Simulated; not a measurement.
# C₃H₁₁BSi: inputs that go wrong

4 inputs were typed for C₃H₁₁BSi. Each is run as it stands; the log then has to tell whether the result can be used.

Method: the settings change from run to run; program: unnamed code, Gaussian basis.

## Step 1: The geometry

The geometry comes from an earlier relaxation with PBE0-D4 in a triple-zeta def2 set; it is a stationary point, not always the lowest conformer.

SMILES `BCC(C)[SiH3]`, 16 atoms, charge 0, spin multiplicity 1.

Atoms are counted from 1 here; the program's logs count them from 0.

Bond lengths: B1–C2 1.549 Å, B1–H6 1.198 Å, B1–H7 1.199 Å, C2–C3 1.529 Å, C2–H8 1.097 Å, C2–H9 1.113 Å, C3–C4 1.526 Å, C3–Si5 1.883 Å, C3–H10 1.098 Å, C4–H11 1.095 Å, C4–H12 1.094 Å, C4–H13 1.093 Å, Si5–H14 1.489 Å, Si5–H15 1.491 Å, Si5–H16 1.490 Å. Angles: C2–B1–H6 120.2°, C2–B1–H7 120.9°, H6–B1–H7 118.6°, B1–C2–C3 119.1°, B1–C2–H8 112.6°, B1–C2–H9 99.3°, C3–C2–H8 111.6°, C3–C2–H9 109.3°, H8–C2–H9 102.9°, C2–C3–C4 112.7°, C2–C3–Si5 109.4°, C2–C3–H10 108.2°, C4–C3–Si5 111.4°, C4–C3–H10 108.9°, Si5–C3–H10 106.0°, C3–C4–H11 110.9°, C3–C4–H12 111.1°, C3–C4–H13 112.1° and more.

Geometry (Å):

```xyz
16
C3H11BSi
B    -0.2150    2.1423    0.7771
C     0.2781    0.6795    0.8989
C     0.3515   -0.1887   -0.3578
C     1.1872   -1.4485   -0.1536
Si   -1.3924   -0.6076   -0.9329
H    -0.5285    2.7568    1.7562
H    -0.2048    2.7104   -0.2790
H    -0.1933    0.1439    1.7326
H     1.3082    0.8682    1.2764
H     0.7999    0.4095   -1.1614
H     2.2100   -1.1950    0.1441
H     0.7652   -2.0777    0.6361
H     1.2467   -2.0543   -1.0616
H    -1.3814   -1.3301   -2.2343
H    -2.1949    0.6400   -1.0788
H    -2.0594   -1.4713    0.0822
```

## Step 2: Input 1

The input, in.yaml:

```yaml
crystal:
  periodic: [false, false, false]
  atoms:
    - {symbol: B, position_ang: [-0.215025, 2.142339, 0.777142]}
    - {symbol: C, position_ang: [0.278063, 0.679476, 0.898921]}
    - {symbol: C, position_ang: [0.351512, -0.188743, -0.357820]}
    - {symbol: C, position_ang: [1.187203, -1.448535, -0.153573]}
    - {symbol: Si, position_ang: [-1.392405, -0.607574, -0.932853]}
    - {symbol: H, position_ang: [-0.528491, 2.756845, 1.756212]}
    - {symbol: H, position_ang: [-0.204769, 2.710390, -0.279049]}
    - {symbol: H, position_ang: [-0.193303, 0.143902, 1.732597]}
    - {symbol: H, position_ang: [1.308231, 0.868175, 1.276398]}
    - {symbol: H, position_ang: [0.799892, 0.409538, -1.161442]}
    - {symbol: H, position_ang: [2.210028, -1.195048, 0.144071]}
    - {symbol: H, position_ang: [0.765250, -2.077676, 0.636092]}
    - {symbol: H, position_ang: [1.246661, -2.054344, -1.061644]}
    - {symbol: H, position_ang: [-1.381363, -1.330138, -2.234338]}
    - {symbol: H, position_ang: [-2.194898, 0.640005, -1.078761]}
    - {symbol: H, position_ang: [-2.059387, -1.471314, 0.082249]}
basis:
  gaussian: {orbitals: aug-cc-pVTZ}
total_charge: 1
magnetization: {spin_polarized: true, initial_magnetization: 1}
hamiltonian: {xc: {name: PBEsol}, dispersion: d4}
accuracy: high
```

Run with:

```
dft run in.yaml --threads 4 --pin off --events-out ev --progress --plain --max-ram 10444MiB
```

Log:

```text
Functional definition: PBEsol
  name "PBEsol"
  cite "Perdew et al., Phys. Rev. Lett. 100, 136406 (2008) doi:10.1103/PhysRevLett.100.136406"
  cite "Perdew, Burke & Ernzerhof, Phys. Rev. Lett. 77, 3865 (1996) doi:10.1103/PhysRevLett.77.3865"
  parent pbesol
  exchange = pbesol_x
  correlation = pbesol_c
Error: with its integrals the run needs 11.25 GiB of memory, and 10.19 GiB are given
refused for memory
```

Wall time 0.15 s (4 threads of Arm Neoverse V2, shared host).

Diagnosis: The program refused the input before any cycle. Its message: «with its integrals the run needs 11.25 GiB of memory, and 10.19 GiB are given» The memory limit is under what the program plans for this job. It asks for 11.25 GiB, and 10.19 GiB are there. What to do: raise the memory limit. The input also asks for charge 1 and multiplicity 2, not those of the species named; set them back first.

## Step 3: Input 2

The input, in.yaml:

```yaml
crystal:
  periodic: [false, false, false]
  atoms:
    - {symbol: B, position_ang: [-0.234181, 2.152662, 0.792394]}
    - {symbol: C, position_ang: [0.258728, 0.637029, 0.902854]}
    - {symbol: C, position_ang: [0.356356, -0.166077, -0.328472]}
    - {symbol: C, position_ang: [1.187726, -1.466858, -0.121651]}
    - {symbol: Si, position_ang: [-1.367654, -0.575902, -0.971025]}
    - {symbol: H, position_ang: [-0.458223, 2.800733, 1.814592]}
    - {symbol: H, position_ang: [-0.160175, 2.693788, -0.264234]}
    - {symbol: H, position_ang: [-0.147569, 0.186163, 1.673312]}
    - {symbol: H, position_ang: [1.332360, 0.823951, 1.261584]}
    - {symbol: H, position_ang: [0.805579, 0.408004, -1.116601]}
    - {symbol: H, position_ang: [2.215447, -1.203668, 0.114027]}
    - {symbol: H, position_ang: [0.781613, -2.056951, 0.641566]}
    - {symbol: H, position_ang: [1.280658, -2.075835, -1.029148]}
    - {symbol: H, position_ang: [-1.406991, -1.344286, -2.236403]}
    - {symbol: H, position_ang: [-2.148324, 0.657575, -1.085760]}
    - {symbol: H, position_ang: [-2.038841, -1.477420, 0.112685]}
basis:
  gaussian: {orbitals: aug-cc-pVTZ, point_charges: [{charge: -1.00, position_ang: [4.798, -0.123, -0.256]}]}
hamiltonian: {xc: {name: HF}}
correlation: {active_space: {window: {electrons: 3, orbitals: 2}}}
output: {forces: true}
```

Launched as before.

Log:

```text
Functional definition: HF
  name "HF"
  cite "Fock, Z. Phys. 61, 126 (1930) doi:10.1007/BF01340294"
  parent pbe
  exchange = exact_x
  correlation = 0
2707 factors; integrals over basis functions are off by at most 1.1e-3 eV
mean field evaluation 1: about -11794.7318 eV, gradient 4.3e1 eV
mean field evaluation 2: about -11794.8453 eV, gradient 4.3e1 eV
mean field evaluation 4: about -11800.2402 eV, gradient 5.0e0 eV
mean field evaluation 8: about -11800.3335 eV, gradient 2.4e-1 eV
mean field -11800.33386536 eV, -433.6542709984 hartree, gradient 1.4e-6 eV, S^2 0.000000; 0 other end points of the search recorded, 0 dependent functions left out
reference -11800.33386536 eV, -433.6542709984 hartree; 24, 24 occupied and 463, 463 virtual orbitals, 2707 factors
Error: 3 electrons in 2 orbitals form no window around the highest filled level of the reference
```

Wall time 17 s (4 threads of Arm Neoverse V2, shared host); peak memory 3.5 GiB.

**Diagnosis.** It ended in an error. The active space doesn't fit the electrons. Its coordinates are also moved off the relaxed structure (shortest distance 0.98 Å, against 1.09 Å), and have to be restored too. To mend it, choose a window whose electrons and orbitals fit the reference, and remove the point charge.

## Step 4: Input 3

The input, in.yaml:

```yaml
crystal:
  periodic: [false, false, false]
  atoms:
    - {symbol: B, position_ang: [-0.215025, 2.142339, 0.777142]}
    - {symbol: C, position_ang: [0.278063, 0.679476, 0.898921]}
    - {symbol: C, position_ang: [0.351512, -0.188743, -0.357820]}
    - {symbol: C, position_ang: [1.187203, -1.448535, -0.153573]}
    - {symbol: Si, position_ang: [-1.392405, -0.607574, -0.932853]}
    - {symbol: H, position_ang: [-0.528491, 2.756845, 1.756212]}
    - {symbol: H, position_ang: [-0.204769, 2.710390, -0.279049]}
    - {symbol: H, position_ang: [-0.193303, 0.143902, 1.732597]}
    - {symbol: H, position_ang: [1.308231, 0.868175, 1.276398]}
    - {symbol: H, position_ang: [0.799892, 0.409538, -1.161442]}
    - {symbol: H, position_ang: [2.210028, -1.195048, 0.144071]}
    - {symbol: H, position_ang: [0.765250, -2.077676, 0.636092]}
    - {symbol: H, position_ang: [1.246661, -2.054344, -1.061644]}
    - {symbol: H, position_ang: [-1.381363, -1.330138, -2.234338]}
    - {symbol: H, position_ang: [-2.194898, 0.640005, -1.078761]}
    - {symbol: H, position_ang: [-2.059387, -1.471314, 0.082249]}
basis:
  gaussian: {orbitals: "6-31G*"}
magnetization: {spin_polarized: true, initial_magnetization: 4}
hamiltonian: {xc: {name: SVWN5}}
output: {forces: true}
```

Same command.

Log, shortened:

```text
Functional definition: SVWN5
  name "SVWN5"
  cite "Dirac, Proc. Camb. Phil. Soc. 26, 376 (1930) doi:10.1017/S0305004100016108"
  cite "Slater, Phys. Rev. 81, 385 (1951) doi:10.1103/PhysRev.81.385"
  cite "Vosko, Wilk & Nusair, Can. J. Phys. 58, 1200 (1980) doi:10.1139/p80-159"
[...]
1340 factors; their error is unknown
[...]
mean field -11759.62110947 eV, -432.1581048155 hartree, gradient 2.7e-6 eV, S^2 6.002852; 10 other end points of the search recorded, 0 dependent functions left out
[...]
reference -11759.62114540 eV, -432.1581061359 hartree; 26, 22 occupied and 75, 79 virtual orbitals, 1340 factors
Total energy: -11759.62114540 eV, -432.1581061359 hartree
Atom 0 at    -0.215025     2.142339     0.777142 Å, force     0.122681    -1.836707    -0.639717 eV/Å
Atom 1 at     0.278063     0.679476     0.898921 Å, force     0.123008    -0.002573    -0.398888 eV/Å
[...]
Atom 6 at    -0.204769     2.710390    -0.279049 Å, force    -0.412182     1.345693    -0.660357 eV/Å
Atom 7 at    -0.193303     0.143902     1.732597 Å, force    -0.363270    -0.843905     0.296790 eV/Å
Atom 8 at     1.308231     0.868175     1.276398 Å, force     0.570526    -0.302805    -0.179196 eV/Å
Atom 9 at     0.799892     0.409538    -1.161442 Å, force    -0.282199     0.496073    -0.820093 eV/Å
Atom 10 at     2.210028    -1.195048     0.144071 Å, force     0.382656     0.558720     0.133379 eV/Å
Atom 11 at     0.765250    -2.077676     0.636092 Å, force    -0.190163    -0.318606     0.403925 eV/Å
Atom 12 at     1.246661    -2.054344    -1.061644 Å, force    -0.147856    -0.219745    -0.631585 eV/Å
Atom 13 at    -1.381363    -1.330138    -2.234338 Å, force     0.591237    -0.163926    -0.211349 eV/Å
Atom 14 at    -2.194898     0.640005    -1.078761 Å, force     0.343285     0.717024     0.232375 eV/Å
Atom 15 at    -2.059387    -1.471314     0.082249 Å, force     0.019099    -0.111924     0.489612 eV/Å
Dipole moment:     0.815744     0.037950     0.388811 e Å
```

Run time: 4.3 s. Hardware: 4 threads of Arm Neoverse V2, shared host.

**Diagnosis.** It ended without an error, which proves nothing about the input. The spin is set far too high for this molecule. It asks for 4 unpaired electrons; the ground state has 0. Its energy belongs to an excited spin state, not the ground state. To mend it, set initial_magnetization back to that of the ground state.

## Step 5: Input 4

The input, in.yaml:

```yaml
crystal:
  periodic: [true, true, true]
  atoms:
    - {symbol: B, position_ang: [-0.215025, 2.142339, 0.777142]}
    - {symbol: C, position_ang: [0.278063, 0.679476, 0.898921]}
    - {symbol: C, position_ang: [0.351512, -0.188743, -0.357820]}
    - {symbol: C, position_ang: [1.187203, -1.448535, -0.153573]}
    - {symbol: Si, position_ang: [-1.392405, -0.607574, -0.932853]}
    - {symbol: H, position_ang: [-0.528491, 2.756845, 1.756212]}
    - {symbol: H, position_ang: [-0.204769, 2.710390, -0.279049]}
    - {symbol: H, position_ang: [-0.193303, 0.143902, 1.732597]}
    - {symbol: H, position_ang: [1.308231, 0.868175, 1.276398]}
    - {symbol: H, position_ang: [0.799892, 0.409538, -1.161442]}
    - {symbol: H, position_ang: [2.210028, -1.195048, 0.144071]}
    - {symbol: H, position_ang: [0.765250, -2.077676, 0.636092]}
    - {symbol: H, position_ang: [1.246661, -2.054344, -1.061644]}
    - {symbol: H, position_ang: [-1.381363, -1.330138, -2.234338]}
    - {symbol: H, position_ang: [-2.194898, 0.640005, -1.078761]}
    - {symbol: H, position_ang: [-2.059387, -1.471314, 0.082249]}
basis:
  gaussian: {orbitals: x2c-TZVPPall}
total_charge: -1
magnetization: {spin_polarized: true, initial_magnetization: 1}
hamiltonian: {xc: {name: B97}}
accuracy: high
output: {forces: true}
```

Same command.

Log:

```text
Error: YAML parse error: error: line 2 column 3: crystal: missing field `lattice` (a structure is typed as `lattice` and `atoms`, a molecule's as `atoms` in Å alone, or read from a run's directory, `checkpoint`)
 --> <input>:2:3
  |
1 | crystal:
2 |   periodic: [true, true, true]
  |   ^ crystal: missing field `lattice` (a structure is typed as `lattice` and `atoms`, a molecule's as `atoms` in Å alone, or read from a run's directory, `checkpoint`)
3 |   atoms:
4 |     - {symbol: B, position_ang: [-0.215025, 2.142339, 0.777142]}
  |
```

It took 0.05 s on 4 threads of Arm Neoverse V2, shared host.

**Diagnosis.** Refused before any calculation. The molecule is marked periodic without a cell. It also asks for charge -1 and multiplicity 2, another species or state than the molecule above. To mend it, set periodic to false, or give a lattice, and set charge and spin to those of the species named.

## Step 6: Summary

| input | level | ended | cause | time |
| --- | --- | --- | --- | --- |
| 1 | PBEsol/aug-cc-pVTZ | refused | the memory limit is under what the program plans for this job | 0.15 s |
| 2 | HF/aug-cc-pVTZ | stopped by an error | the active space doesn't fit the electrons | 17 s |
| 3 | SVWN5/6-31G* | converged | the spin is set far too high for this molecule | 4.3 s |
| 4 | B97/x2c-TZVPPall | refused | the molecule is marked periodic without a cell | 0.05 s |

**Reading.** 2 refused, 1 stopped by an error, 1 converged. A refusal costs next to no computing time. The dangerous case is the input that converges on a wrong geometry, charge, spin, basis or grid: often only a look at the input shows it.
